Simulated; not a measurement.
# Cd2SeS: a closer look at a trial structure, part 2 of 3

Aim: for this structure of Cd2SeS, see whether it has a gap, which orbitals make up the states near it and how charge is shared, tighten the relaxation, test it by its phonons and locate the band edges and the effective masses.

DFT PBE, scalar-relativistic, plane waves, PAW. The steps go on from the part before.

### Step 4. Tight relaxation for the response runs, on the response runs' mesh and smearing

File input.yaml:

```yaml
crystal:
  lattice:
    - [4.2890492986, 0.0, 0.0]
    - [0.0, 4.2890492986, 0.0]
    - [0.0, 0.0, 6.0505553298]
  atoms:
    - { symbol: Cd, position: [0.5, 0.0, 0.7620160912] }
    - { symbol: Cd, position: [0.0, 0.5, 0.2379839088] }
    - { symbol: Se, position: [0.0, 0.0, 0.5] }
    - { symbol: S, position: [0.5, 0.5, 0.0] }
basis:
  ecutwfc: 420
kpoints:
  mp_grid: { grid: [8, 8, 6] }
hamiltonian:
  xc: pbe
scf:
  occupations: { method: fixed }
output:
  forces: true
  stress: true
  eigenvalues: true
  write_density: true
  write_potential: true
  elf: true
  volumetric_format: npy
relax:
  adjacent_minimum: "off"
  f_tol: 0.001
  max_steps: 60
  cell: { stress_tol: 0.01 }
```

Started as:

```console
$ dft run input.yaml --threads 1 --pin off --max-ram 2560MiB --backend cpu --events-out ev --progress --plain --runs-dir out
```

Standard output:

```text
Warning: RAYON_NUM_THREADS=1 ignored (pool sized by the plan → 1); use --threads N
Engine: dft, aarch64-unknown-linux-gnu
Pseudopotentials: kind: paw
Pseudopotential: Cd, paw, valence charge 20, recommended cutoff 420 eV (normal), Cd.paw
Pseudopotential: Se, paw, valence charge 16, recommended cutoff 420 eV (normal), Se.paw
Pseudopotential: S, paw, valence charge 6, recommended cutoff 420 eV (normal), S.paw
Functional definition: PBE
  parameter kappa = 0.804
  parameter beta = 0.06672455060314922
  exchange = pbe_x(kappa = kappa, mu = beta*pi^2/3)
  correlation = pbe_c(beta = beta)
Crystal: 4 atoms, lattice volume = 111.306 Å³
Basis set: ecut = 420 eV, 2173 PW (Γ), exchange–correlation on 60×60×90 points (8 copies of the dense FFT grid, shifted against one another)
Bands: 38, of which v1, the nominal top of the filled ones, is band 31 counted from 1 (30 counted from 0)
Symmetry: 8 space group operations
Space group: P-4m2 (ITA 115), of the structure as read, at distance tolerance 4.8e-5 Å
k-points: 60 of 384 (time reversal used)
Non-local potential: Cd, projectors of the file, l = 0: 3, l = 1: 2, l = 2: 2, l = 3: 1
Non-local potential: Se, projectors of the file, l = 0: 2, l = 1: 2, l = 2: 3, l = 3: 1
Non-local potential: S, projectors of the file, l = 0: 2, l = 1: 2, l = 2: 2
PAW form: soft (Blöchl's): semilocal exchange-correlation on the pseudo side does not see the compensation charge
PAW one-centre angular grid: Cd, 590 points (default); XC on 64 Gauss nodes
PAW one-centre angular grid: Se, 590 points (default); XC on 64 Gauss nodes
PAW one-centre angular grid: S, 110 points (default); XC on 64 Gauss nodes
Initial density: superposition of atomic densities (neutral atoms: chi_scale 0, normalization atom), corrected by the library's trained network
Initial wavefunctions: pseudopotential atomic-orbital guess
Functional: x = pbe(κ = 0.804, μ = 0.2195149727645171), c = pbe(β = 0.06672455060314922)
SCF iter   1: F=—  HF=-22882.599654 eV  |F-HF|=—  |Δ(HF+E_count)|=         —  Δρ=8.66e-4  dr2=1.68e-3  ethr=1.77e-3  ⟨swp⟩=5.0  Hψ=7268  notcnv=0  defer=286
preconditioner: auto → Resta (q_TF=auto, 2.475 Å⁻¹)  ε∞=4.2  [insulator: Δε(μ)=0.699 eV  Ē_g=11.715 eV  n_scr=28 (ndim 8)  ℏωp=21.1 eV  f_vac=0.184  ε∞_Penn≈4.2]
SCF iter   2: F=—  HF=-22882.600700 eV  |F-HF|=—  |Δ(HF+E_count)|=   1.05e-3  Δρ=4.56e-4  dr2=4.16e-4  ethr=2.71e-6  ⟨swp⟩=2.0  Hψ=3961  notcnv=0  defer=300
SCF iter   3: F=—  HF=-22882.600753 eV  |F-HF|=—  |Δ(HF+E_count)|=   5.26e-5  Δρ=1.74e-4  dr2=3.68e-5  ethr=6.71e-7  ⟨swp⟩=2.0  Hψ=3635  notcnv=0  defer=300
SCF iter   4: F=—  HF=-22882.600869 eV  |F-HF|=—  |Δ(HF+E_count)|=   1.17e-4  Δρ=8.66e-5  dr2=1.05e-5  ethr=5.94e-8  ⟨swp⟩=2.0  Hψ=3526  notcnv=0  defer=189
SCF iter   5: F=—  HF=-22882.600888 eV  |F-HF|=—  |Δ(HF+E_count)|=   1.87e-5  Δρ=3.28e-5  dr2=1.75e-6  ethr=1.69e-8  ⟨swp⟩=2.0  Hψ=3221  notcnv=0  defer=260
SCF iter   6: F=—  HF=-22882.600889 eV  |F-HF|=—  |Δ(HF+E_count)|=   1.08e-6  Δρ=1.10e-5  dr2=1.29e-7  ethr=2.83e-9  ⟨swp⟩=2.0  Hψ=3519  notcnv=0  defer=275
SCF iter   7: F=-22882.600889 eV  HF=-22882.600889 eV  |F-HF|=8.61e-9  |Δ(HF+E_count)|=   1.87e-7  Δρ=5.20e-6  dr2=2.92e-8  ethr=1.61e-10  ⟨swp⟩=13.6  Hψ=16784  notcnv=0
SCF 1 converged in 7 iterations: F = -22882.600889 eV  dr2 = 2.92e-8
relax step   1: F+E_penalty+E_count = -22882.60088932 eV  Δ(F+E_penalty+E_count) = +0.000e0 eV  max|allowed force component| = 1.037e-3 eV/Å  Δτ_max = 0.0000 Å  P = -0.004 GPa  Ω = 111.306 Å³  (7 SCF iters, dr2 threshold 1.00e-7 eV, accepted)
Crystal: 4 atoms, lattice volume = 111.298 Å³
Initial density: handed on by an earlier stage of this run
Initial wavefunctions: those handed on with the density
iter 1 solved again at ethr=7.47e-9 eV; its pass at ethr=3.10e-3 eV (dr2=4.63e-6 eV) is discarded
SCF iter   1: F=—  HF=-22882.600820 eV  |F-HF|=—  |Δ(HF+E_count)|=         —  Δρ=4.29e-5  dr2=1.60e-6  ethr=7.47e-9  ⟨swp⟩=3.0  Hψ=8996  notcnv=0  defer=142
preconditioner: auto → Resta (q_TF=auto, 2.475 Å⁻¹)  ε∞=4.3  [insulator: Δε(μ)=0.712 eV  Ē_g=11.708 eV  n_scr=28 (ndim 8)  ℏωp=21.1 eV  f_vac=0.182  ε∞_Penn≈4.3]
SCF iter   2: F=—  HF=-22882.600914 eV  |F-HF|=—  |Δ(HF+E_count)|=   9.44e-5  Δρ=2.57e-5  dr2=6.88e-7  ethr=2.59e-9  ⟨swp⟩=1.0  Hψ=2138  notcnv=0  defer=142
SCF iter   3: F=—  HF=-22882.600914 eV  |F-HF|=—  |Δ(HF+E_count)|=   1.72e-7  Δρ=4.37e-6  dr2=2.65e-8  ethr=1.11e-9  ⟨swp⟩=2.0  Hψ=3218  notcnv=0  defer=142
SCF iter   4: F=—  HF=-22882.600914 eV  |F-HF|=—  |Δ(HF+E_count)|=   1.04e-8  Δρ=1.97e-6  dr2=3.88e-9  ethr=4.27e-11  ⟨swp⟩=2.0  Hψ=3521  notcnv=0  defer=142
SCF iter   5: F=-22882.600914 eV  HF=-22882.600914 eV  |F-HF|=7.93e-10  |Δ(HF+E_count)|=   4.27e-9  Δρ=6.00e-7  dr2=4.13e-10  ethr=3.90e-12  ⟨swp⟩=10.2  Hψ=13988  notcnv=0
SCF 2 converged in 5 iterations: F = -22882.600914 eV  dr2 = 4.13e-10
relax step   2: F+E_penalty+E_count = -22882.60091409 eV  Δ(F+E_penalty+E_count) = -2.478e-5 eV  max|allowed force component| = 6.629e-4 eV/Å  Δτ_max = 0.0001 Å  P = -0.000 GPa  Ω = 111.298 Å³  energy of the carried Pulay correction = +1.522e-6 eV  (5 SCF iters, dr2 threshold 2.42e-9 eV, accepted)
Crystal: 4 atoms, lattice volume = 111.294 Å³
iter 1 solved again at ethr=1.31e-8 eV; its pass at ethr=3.10e-3 eV (dr2=8.13e-6 eV) is discarded
SCF iter   1: F=—  HF=-22882.600841 eV  |F-HF|=—  |Δ(HF+E_count)|=         —  Δρ=6.15e-5  dr2=3.06e-6  ethr=1.31e-8  ⟨swp⟩=3.0  Hψ=9020  notcnv=0  defer=148
preconditioner: auto → Resta (q_TF=auto, 2.475 Å⁻¹)  ε∞=4.3  [insulator: Δε(μ)=0.710 eV  Ē_g=11.708 eV  n_scr=28 (ndim 8)  ℏωp=21.1 eV  f_vac=0.182  ε∞_Penn≈4.3]
SCF iter   2: F=—  HF=-22882.600925 eV  |F-HF|=—  |Δ(HF+E_count)|=   8.34e-5  Δρ=3.57e-5  dr2=1.20e-6  ethr=4.93e-9  ⟨swp⟩=1.0  Hψ=2138  notcnv=0  defer=142
SCF iter   3: F=—  HF=-22882.600925 eV  |F-HF|=—  |Δ(HF+E_count)|=   2.76e-7  Δρ=5.97e-6  dr2=6.59e-8  ethr=1.94e-9  ⟨swp⟩=2.0  Hψ=3199  notcnv=0  defer=142
SCF iter   4: F=—  HF=-22882.600925 eV  |F-HF|=—  |Δ(HF+E_count)|=   2.87e-8  Δρ=2.35e-6  dr2=6.61e-9  ethr=1.06e-10  ⟨swp⟩=2.0  Hψ=3518  notcnv=0  defer=142
SCF iter   5: F=-22882.600925 eV  HF=-22882.600925 eV  |F-HF|=9.02e-10  |Δ(HF+E_count)|=   5.07e-9  Δρ=8.36e-7  dr2=5.67e-10  ethr=1.43e-12  ⟨swp⟩=10.8  Hψ=14243  notcnv=0
SCF 3 converged in 5 iterations: F = -22882.600925 eV  dr2 = 5.67e-10
relax step   3: F+E_penalty+E_count = -22882.60092516 eV  Δ(F+E_penalty+E_count) = -1.106e-5 eV  max|allowed force component| = 1.553e-3 eV/Å  Δτ_max = 0.0004 Å  P = +0.002 GPa  Ω = 111.294 Å³  energy of the carried Pulay correction = +2.427e-6 eV  (5 SCF iters, dr2 threshold 8.87e-10 eV, accepted)
Crystal: 4 atoms, lattice volume = 111.301 Å³
iter 1 solved again at ethr=4.81e-10 eV; its pass at ethr=3.10e-3 eV (dr2=2.98e-7 eV) is discarded
SCF iter   1: F=—  HF=-22882.600828 eV  |F-HF|=—  |Δ(HF+E_count)|=         —  Δρ=2.09e-5  dr2=3.13e-7  ethr=4.81e-10  ⟨swp⟩=3.0  Hψ=8439  notcnv=0  defer=125
SCF iter   2: F=—  HF=-22882.600924 eV  |F-HF|=—  |Δ(HF+E_count)|=   9.61e-5  Δρ=1.01e-5  dr2=6.56e-8  ethr=4.81e-10  ⟨swp⟩=2.0  Hψ=2911  notcnv=0  defer=125
SCF iter   3: F=—  HF=-22882.600924 eV  |F-HF|=—  |Δ(HF+E_count)|=   1.32e-8  Δρ=2.21e-6  dr2=7.85e-9  ethr=1.06e-10  ⟨swp⟩=2.0  Hψ=2956  notcnv=0  defer=125
SCF iter   4: F=—  HF=-22882.600924 eV  |F-HF|=—  |Δ(HF+E_count)|=  1.06e-10  Δρ=5.17e-7  dr2=5.99e-10  ethr=1.27e-11  ⟨swp⟩=2.0  Hψ=3518  notcnv=0  defer=125
SCF iter   5: F=-22882.600924 eV  HF=-22882.600924 eV  |F-HF|=9.82e-11  |Δ(HF+E_count)|=  1.82e-11  Δρ=3.04e-7  dr2=1.19e-10  ethr=1.00e-12  ⟨swp⟩=8.9  Hψ=12626  notcnv=0
SCF 4 converged in 5 iterations: F = -22882.600924 eV  dr2 = 1.19e-10
relax step   4: F+E_penalty+E_count = -22882.60092392 eV  Δ(F+E_penalty+E_count) = +1.237e-6 eV  max|allowed force component| = 6.734e-4 eV/Å  Δτ_max = 0.0003 Å  P = -0.001 GPa  Ω = 111.301 Å³  energy of the carried Pulay correction = +9.127e-7 eV  (5 SCF iters, dr2 threshold 1.51e-10 eV, accepted)
Initial wavefunctions: pseudopotential atomic-orbital guess (no wavefunctions were taken with the density)
iter 1 solved again at ethr=8.26e-8 eV; its pass at ethr=3.10e-3 eV (dr2=5.12e-5 eV) is discarded
SCF iter   1: F=—  HF=-22882.600620 eV  |F-HF|=—  |Δ(HF+E_count)|=         —  Δρ=5.65e-5  dr2=7.80e-8  ethr=8.26e-8  ⟨swp⟩=3.0  Hψ=12849  notcnv=0  defer=300
preconditioner: auto → Resta (q_TF=auto, 2.475 Å⁻¹)  ε∞=4.3  [insulator: Δε(μ)=0.710 eV  Ē_g=11.709 eV  n_scr=28 (ndim 8)  ℏωp=21.1 eV  f_vac=0.182  ε∞_Penn≈4.3]
SCF iter   2: F=—  HF=-22882.600875 eV  |F-HF|=—  |Δ(HF+E_count)|=   2.55e-4  Δρ=2.86e-5  dr2=1.98e-8  ethr=1.26e-10  ⟨swp⟩=2.1  Hψ=3884  notcnv=0  defer=271
SCF iter   3: F=—  HF=-22882.600920 eV  |F-HF|=—  |Δ(HF+E_count)|=   4.49e-5  Δρ=1.70e-6  dr2=1.00e-9  ethr=3.19e-11  ⟨swp⟩=2.0  Hψ=3087  notcnv=0  defer=273
SCF iter   4: F=—  HF=-22882.600920 eV  |F-HF|=—  |Δ(HF+E_count)|=   1.23e-7  Δρ=2.29e-7  dr2=6.28e-11  ethr=1.62e-12  ⟨swp⟩=2.0  Hψ=2938  notcnv=0  defer=273
SCF iter   5: F=—  HF=-22882.600920 eV  |F-HF|=—  |Δ(HF+E_count)|=  5.20e-10  Δρ=5.85e-8  dr2=9.79e-12  ethr=1.00e-12  ⟨swp⟩=1.8  Hψ=2214  notcnv=0  defer=273
SCF iter   6: F=—  HF=-22882.600920 eV  |F-HF|=—  |Δ(HF+E_count)|=  3.64e-12  Δρ=4.76e-8  dr2=3.43e-12  ethr=1.00e-12  ⟨swp⟩=10.7  Hψ=12222  notcnv=0
SCF iter   7: F=-22882.600920 eV  HF=-22882.600920 eV  |F-HF|=0.00e0  |Δ(HF+E_count)|=  1.09e-11  Δρ=2.21e-8  dr2=6.06e-13  ethr=1.00e-12  ⟨swp⟩=4.8  Hψ=7799  notcnv=0
SCF 5 converged in 7 iterations: F = -22882.600920 eV  dr2 = 6.06e-13
relax step   5: F+E_penalty+E_count = -22882.60091970 eV  Δ(F+E_penalty+E_count) = +4.224e-6 eV  max|allowed force component| = 6.744e-4 eV/Å  Δτ_max = 0.0000 Å  P = -0.001 GPa  Ω = 111.301 Å³  stress off target by 2.03e-3 GPa  SCF on the basis re-selected at this cell (its energy is not comparable with the rows above)  (7 SCF iters)
basis re-selected at this cell: Δ(F+E_penalty+E_count) = +4.224e-6 eV, ΔP = +0.000 GPa vs the last step (what re-selecting the basis moved, of the pressure what is left beyond the Pulay correction that the steps carried, after the strain that the cell walked since its last selection, with what the two solves' SCF thresholds leave and, on support functions, any second-order correction that the steps lacked; it is no measure of the basis error at this ecutwfc). This SCF's stress stands 2.03e-3 GPa from its target on what of the cell is left free (relax.cell.stress_tol is 1.00e-2 GPa) and its largest allowed force component is 6.74e-4 eV/Å (relax.f_tol is 1.00e-3 eV/Å): within both
SCF converged after 7 iterations
Free energy (F): -22882.600920 eV
Harris-Foulkes:  -22882.600920 eV  (|F-HF|=0.00e0)
Internal energy: -22882.600920 eV  (E = F + TS)
E sigma→0 (E₀):  -22882.600920 eV
Fermi energy:    6.545109 eV
--- Per-component energies (eV) ---
  E_band       = -1433.096287
  E_kinetic    = 1233.568750
  E_local      = -10703.651152  (includes V_loc(G=0)·N_el)
  E_nonlocal   = -500.003403
  E_hartree    = 5015.864555
  E_xc         = -553.903792
  E_vxc        = -627.621028  (∫ρ·V_xc dr)
  E_paw        = -10678.744916  (= ΣΔE_a)
  E_vpaw       = -867.118011  (= ΣTr[D̂ρ^β])
  E_aug_tail   = -0.000574  (compensation charges beyond the density's cutoff)
  E_ewald      = -6695.730388
  E_smearing   = -0.000000  (= −TS)
  E_closure    = 0.000000  (closes the sum)
  Σ components = -22882.600920   (vs F -22882.600920, Δ=0.00e0)
--- Forces (eV/Å), atoms counted from 1 ---
  atom   1  Cd     0.00000000     0.00000000    -0.00067442
  atom   2  Cd     0.00000000     0.00000000     0.00067442
  atom   3  Se    -0.00000000    -0.00000000     0.00000000
  atom   4  S     -0.00000000    -0.00000000     0.00000000
  max |Σ_I F_I| component: 2.78e-17 eV/Å
--- Stress (GPa, compression-positive) ---
       -0.001084       0.000000       0.000000
        0.000000      -0.001084       0.000000
        0.000000       0.000000      -0.002031
  P = ⅓ Tr σ = -0.0014 GPa (-0.014 kbar)
--- Band table (eV; the first three rows and the last of 60) ---
  k-point 0: bands = ["-94.8739", "-94.8739", "-55.9550", "-55.9550", "-55.9444", "-55.9441", "-55.9325", "-55.9325", "-39.8843", "-39.8837", "-39.8837", "-39.8724", "-39.8695", "-5.6822", "-5.2111", "-1.1572", "-1.1572", "-1.1551", "-0.9711", "-0.8950", "-0.8950", "-0.7935", "-0.7929", "-0.7291", "-0.4311", "2.7223", "4.7839", "4.7839", "6.4972", "6.5451", "6.5451", "7.2549", "9.9546", "10.4885", "12.7498", "12.7498", "12.7557", "15.4355"]
  k-point 1: bands = ["-94.8739", "-94.8739", "-55.9550", "-55.9550", "-55.9444", "-55.9441", "-55.9325", "-55.9325", "-39.8843", "-39.8837", "-39.8837", "-39.8724", "-39.8695", "-5.6513", "-5.2412", "-1.1423", "-1.1423", "-1.1367", "-0.9655", "-0.9146", "-0.9146", "-0.7993", "-0.7891", "-0.7329", "-0.5137", "2.9244", "4.8743", "4.8743", "5.8299", "6.4119", "6.4119", "7.9781", "10.0483", "10.5145", "12.4122", "12.9484", "12.9484", "15.0980"]
  k-point 2: bands = ["-94.8739", "-94.8739", "-55.9550", "-55.9550", "-55.9444", "-55.9442", "-55.9325", "-55.9325", "-39.8843", "-39.8837", "-39.8837", "-39.8724", "-39.8695", "-5.5677", "-5.3232", "-1.1010", "-1.1010", "-1.0801", "-0.9652", "-0.9652", "-0.9583", "-0.8141", "-0.7793", "-0.7428", "-0.6794", "3.4464", "4.9613", "5.1161", "5.1161", "6.0889", "6.0889", "8.9673", "10.1807", "10.6163", "11.7279", "13.4894", "13.4894", "14.5873"]
  k-point 59: bands = ["-94.8739", "-94.8739", "-55.9552", "-55.9551", "-55.9442", "-55.9442", "-55.9327", "-55.9326", "-39.8843", "-39.8837", "-39.8837", "-39.8723", "-39.8696", "-5.2416", "-5.1827", "-0.9990", "-0.9746", "-0.9746", "-0.9336", "-0.8232", "-0.8232", "-0.7841", "-0.7841", "-0.3327", "-0.2913", "2.7986", "2.7986", "4.4070", "4.4916", "4.4916", "4.5658", "11.4764", "11.4764", "11.7917", "11.8729", "13.1810", "13.3266", "14.3560"]
--- Relaxed structure (4 steps of the walk, 4 accepted, 1 SCFs on fresh bases) ---
  F+E_penalty+E_count = -22882.60091970 eV   max|allowed force component| = 6.744e-4 eV/Å   (the final SCF, on the basis selected at the relaxed cell)
  cell:  # Å, volume = 111.3014 Å³
    - [4.284954009577589, 0.0, 5.083008045798785e-32]
    - [0.0, 4.284954009577589, 0.0]
    - [7.170591728326123e-32, 0.0, 6.06189170273435]
  atoms:
    - { symbol: Cd, position: [0.5, 0.0, 0.762022418501252] }
    - { symbol: Cd, position: [6.48433491129258e-33, 0.5, 0.23797758149874798] }
    - { symbol: Se, position: [6.917933588546296e-34, 0.0, 0.5] }
    - { symbol: S, position: [0.5, 0.5, 2.2398815343974026e-21] }
```

It took 3.7 min on 1 thread of Arm Neoverse N1, shared host; peak memory 0.47 GiB.

Step by step:

```csv
step,E - E(step 1) (eV/cell),largest force component (eV/Å),pressure (GPa),volume (Å³)
1,0.0000,0.0010,0.00,111.31
2,0.0000,0.0007,0.00,111.30
3,0.0000,0.0016,0.00,111.29
4,0.0000,0.0007,0.00,111.30
5,0.0000,0.0007,0.00,111.30
```

Step 1 is the start. Step 5 repeats the geometry before it on a plane-wave basis chosen anew for that cell, so its energy need not be comparable with the rows above.

|  | before | after | change |
| --- | --- | --- | --- |
| a (Å) | 4.289 | 4.285 | -0.1 % |
| b (Å) | 4.289 | 4.285 | -0.1 % |
| c (Å) | 6.051 | 6.062 | +0.2 % |
| volume (Å³/atom) | 27.83 | 27.83 | 0.0 % |
| shortest distance (Å) | 2.583 | 2.583 | 0.0 % |
| space group (0.01 Å) | P-4m2 | P-4m2 | same |

Forces and stress were held to the start's 8 operations: a distortion of lower symmetry was not tested.

Density in a lattice plane of the grid's cell (edges 4.28 and 6.06 Å, at 0.000 of the third edge), which holds Cd and Se.

Values in e/Å³, 12 rows by 8 columns:
```
 0.02  0.03  0.09  0.41  0.93  0.41  0.09  0.03
 0.04  0.06  0.29  3.80 12.20  3.80  0.29  0.06
 0.12  0.14  0.46  7.84 25.22  7.84  0.46  0.14
 0.54  0.42  0.37  2.21  6.93  2.21  0.37  0.42
 6.02  1.54  0.44  0.28  0.39  0.28  0.44  1.54
41.47  5.24  0.47  0.12  0.08  0.12  0.47  5.24
 6.02  1.46  0.30  0.07  0.03  0.07  0.30  1.46
 0.54  0.35  0.12  0.03  0.01  0.03  0.12  0.35
 0.12  0.09  0.04  0.02  0.01  0.02  0.04  0.09
 0.04  0.03  0.02  0.01  0.01  0.01  0.02  0.03
 0.02  0.01  0.02  0.02  0.03  0.02  0.02  0.01
 0.00  0.01  0.03  0.07  0.09  0.07  0.03  0.01
```
Columns run along the first of these edges and rows up along the second, over one cell in 8 and 12 even steps from the bottom left corner. Atoms in the plane (fractional): Cd at (0.50, 0.76), Se at (0.00, 0.50).

ELF in the same plane.

Ten even steps from ' ' (0.01) to '@' (0.90):
```
        ..................      
      ....::::------::::....    
    ....::--==++**++==--::....  
::::....::--++##@@##++--::....::
++==--..::--**%%@@%%**--::..--==
####**--..--++**##**++--..--**##
%%%%%%**--..--==++==--..--**%%%%
##%%%%%%**::..::::::..::**%%%%%%
::==##%%%%++::......::++%%%%##==
..::**%%%%**--......--**%%%%**::
::==##%%%%**--..  ..--**%%%%##==
####%%%%##++::      ::++##%%%%##
%%%%%%##**--..      ..--**##%%%%
####**++--..          ..--++**##
++++==::..              ..::==++
::::..                      ..::
                                
                                
                                
            ..........          
```
Columns run along the first of these edges and rows up along the second, over one cell in 16 and 20 even steps from the bottom left corner. Atoms in the plane (fractional): Cd at (0.50, 0.76), Se at (0.00, 0.50).

Both are smooth fields of the valence electrons: close to the nuclei they are not physical.

Maxima of ELF outside the ion cores: 0.89 in the shell around S, 0.8 Å from S; 0.82 in the shell around Se, 0.9 Å from Se.

### Step 5. A further run, with the input changed

File input.yaml:

```yaml
crystal:
  lattice:
    - [2.26749911, 0.0, 0.0]
    - [0.0, 2.26749911, 0.0]
    - [0.0, 0.0, 3.20781367]
  atoms:
    - { symbol: Cd, position: [0.5, 0.0, 0.7620224185] }
    - { symbol: Cd, position: [0.0, 0.5, 0.2379775815] }
    - { symbol: Se, position: [0.0, 0.0, 0.5] }
    - { symbol: S, position: [0.5, 0.5, 0.0] }
basis:
  ecutwfc: 420
kpoints:
  mp_grid: { grid: [8, 8, 6] }
hamiltonian:
  xc: pbe
scf:
  occupations: { method: fixed }
  max_iter: 100
output:
  forces: true
  eigenvalues: true
  stress: true
```

Started as:

```console
$ dft run input.yaml --threads 1 --pin off --max-ram 2560MiB --backend cpu --events-out ev --progress --plain --runs-dir out
```

Standard output, cut to the lines that bear on the results:

```text
Warning: RAYON_NUM_THREADS=1 ignored (pool sized by the plan → 1); use --threads N
[...]
[... 5 set-up lines as earlier in the session ...]
[...]
Crystal: 4 atoms, lattice volume = 16.493 Å³
[...]
--- Forces (eV/Å), atoms counted from 1 ---
  atom   1  Cd     0.00000000     0.00000000    42.17245411
  atom   2  Cd     0.00000000     0.00000000   -42.17245411
  atom   3  Se    -0.00000000     0.00000000     0.00000000
  atom   4  S     -0.00000000     0.00000000     0.00000000
[...]
--- Stress (GPa, compression-positive) ---
     5867.111641       0.000000      -0.000000
        0.000000    5867.111641       0.000000
       -0.000000       0.000000    5894.679249
  P = ⅓ Tr σ = 5876.3008 GPa (58763.008 kbar)
--- Band table (eV; the first three rows and the last of 60) ---
[...]
```

Wall time 14 s (1 thread of Arm Neoverse N1, shared host); peak memory 0.29 GiB.

### Step 6. A look at that input

The program finished normally, with warnings (band overlap at count, metallic iterate). It gives a pressure of 5876 GPa and a largest force of 42.2 eV/Å, far from the sound run.

Lengths in ångström are taken as bohr, or scaled as if they were, so every distance is 0.53 of its value. The shortest distance in the input is 1.37 Å, between atoms 1 (Cd) and 4 (S).

Remedy: remove the wrong conversion.

| run | ending | energy change | pressure (GPa) | gap (eV) | force (eV/Å) | cycles | time |
| --- | --- | --- | --- | --- | --- | --- | --- |
| step 4 | converged | 0 | 0.0 | 0.71 | 0.00 | 29 | 3.7 min |
| altered | converged | +82.18 eV/atom | 5876.3 | 0.00 | 42.17 | 9 | 14 s |

Changing the structure moves the energy by +82.18 eV/atom, and the pressure goes from 0.0 to 5876.3 GPa, the gap on the mesh closes (it was 0.71 eV) and the largest force goes from 0.00 to 42.17 eV/Å.

[end of part 2 of 3]
